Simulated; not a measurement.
**NbAs2: tests of the settings**

The task, for NbAs2: relax the cell with several choices of cutoff.

Program: an electronic-structure code. Level of theory: DFT PBEsol, scalar-relativistic, plane waves, PAW. These are calculated values, not measurements.

2 further runs of the same task are left out: 1 that didn't finish, 1 set aside as unsound or not needed. Runs told in other sessions of the task aren't counted.

## 1. Starting point

The structure is monoclinic, space group C2/m (No. 12). Conventional cell: a = 9.368 Å, b = 3.396 Å, c = 7.799 Å, α = 90.00°, β = 119.42°, γ = 90.00°. Nb (site symmetry m) is surrounded by 8 As at 2.66 to 2.74 Å and 1 Nb at 3.04 Å. As (site symmetry m) is surrounded by 5 Nb at 2.70 to 2.74 Å. As (site symmetry m) is surrounded by 1 As at 2.44 Å and 3 Nb at 2.66 to 2.67 Å.

Coordinates:

```
Nb As
1.0
     4.68400   -1.69800    0.00000
     4.68400    1.69800    0.00000
    -3.83093    0.00000    6.79326
Nb As
2 4
Direct
  0.15740 0.15740 0.19650
  0.84260 0.84260 0.80350
  0.40590 0.40590 0.10840
  0.59410 0.59410 0.89160
  0.86000 0.86000 0.47200
  0.14000 0.14000 0.52800
```

The structure comes from the Crystallography Open Database; it is used as listed.

## 2. The base input

File input.yaml:

```yaml
crystal:
  lattice:
    - [4.684, -1.698, 0.0]
    - [4.684, 1.698, 0.0]
    - [-3.83093, 0.0, 6.79326]
  atoms:
    - { symbol: Nb, position: [0.1574, 0.1574, 0.1965] }
    - { symbol: Nb, position: [0.8426, 0.8426, 0.8035] }
    - { symbol: As, position: [0.4059, 0.4059, 0.1084] }
    - { symbol: As, position: [0.5941, 0.5941, 0.8916] }
    - { symbol: As, position: [0.86, 0.86, 0.472] }
    - { symbol: As, position: [0.14, 0.14, 0.528] }
basis:
  ecutwfc: 420
kpoints:
  mp_grid: { grid: [12, 12, 6] }
hamiltonian:
  xc: pbesol
scf:
  occupations: { method: gaussian, width: 0.1 }
output:
  forces: true
  stress: true
  eigenvalues: true
  populations: true
```


## 3. Relaxation, cutoff: 250 eV

File input.yaml:

```yaml
crystal:
  lattice:
    - [4.684, -1.698, 0.0]
    - [4.684, 1.698, 0.0]
    - [-3.83093, 0.0, 6.79326]
  atoms:
    - { symbol: Nb, position: [0.1574, 0.1574, 0.1965] }
    - { symbol: Nb, position: [0.8426, 0.8426, 0.8035] }
    - { symbol: As, position: [0.4059, 0.4059, 0.1084] }
    - { symbol: As, position: [0.5941, 0.5941, 0.8916] }
    - { symbol: As, position: [0.86, 0.86, 0.472] }
    - { symbol: As, position: [0.14, 0.14, 0.528] }
basis:
  ecutwfc: 250
kpoints:
  mp_grid: { grid: [12, 12, 6] }
hamiltonian:
  xc: pbesol
scf:
  occupations: { method: gaussian, width: 0.1 }
output:
  forces: true
  stress: true
  eigenvalues: true
relax:
  adjacent_minimum: "off"
  f_tol: 0.01
  max_steps: 60
  cell: { stress_tol: 0.05 }
```

Command:

```
$ dft run input.yaml --threads 1 --pin off --max-ram 2560MiB --backend cpu --events-out ev --progress --plain --runs-dir out
```

## 4. Relaxing with cutoff 300 eV

input.yaml: that of step 3 with these lines changed.

```diff
@@ -13,3 +13,3 @@
 basis:
-  ecutwfc: 250
+  ecutwfc: 300
 kpoints:
```

## 5. Relaxing with cutoff 350 eV

input.yaml: that of step 4 with these lines changed.

```diff
@@ -13,3 +13,3 @@
 basis:
-  ecutwfc: 300
+  ecutwfc: 350
 kpoints:
```

## 6. Relaxing with cutoff 520 eV

input.yaml: that of step 5 with these lines changed.

```diff
@@ -13,3 +13,3 @@
 basis:
-  ecutwfc: 350
+  ecutwfc: 520
 kpoints:
```

(Steps that only read results are left out.)

**Question.** What does this series show? Wanted: relaxed volume by cutoff.

The runs gave:

| quantity | value |
| --- | --- |
| relaxed volume by cutoff (Å³/atom) | 250: 17.75; 300: 17.74; 350: 17.71; 520: 17.71 |

In words: The relaxed volumes span 0.3 %. From 250 eV on the volume holds to 0.5 %, at 1.2 of the time of the best run. In some runs cutoff or mesh lie under the advised values, so their numbers carry a basis error.

Wall-clock times with 6 atoms in the input, where recorded: PBEsol single point, 74 s on one thread of Intel Xeon Platinum 8375C (Ice Lake); PBEsol cell relaxation (4 runs), 3.9 to 6.3 min each on one thread of Intel Xeon 6975P-C (Granite Rapids). This isn't a like-for-like benchmark. The hosts were shared, so the times are rough. The program was a development build.
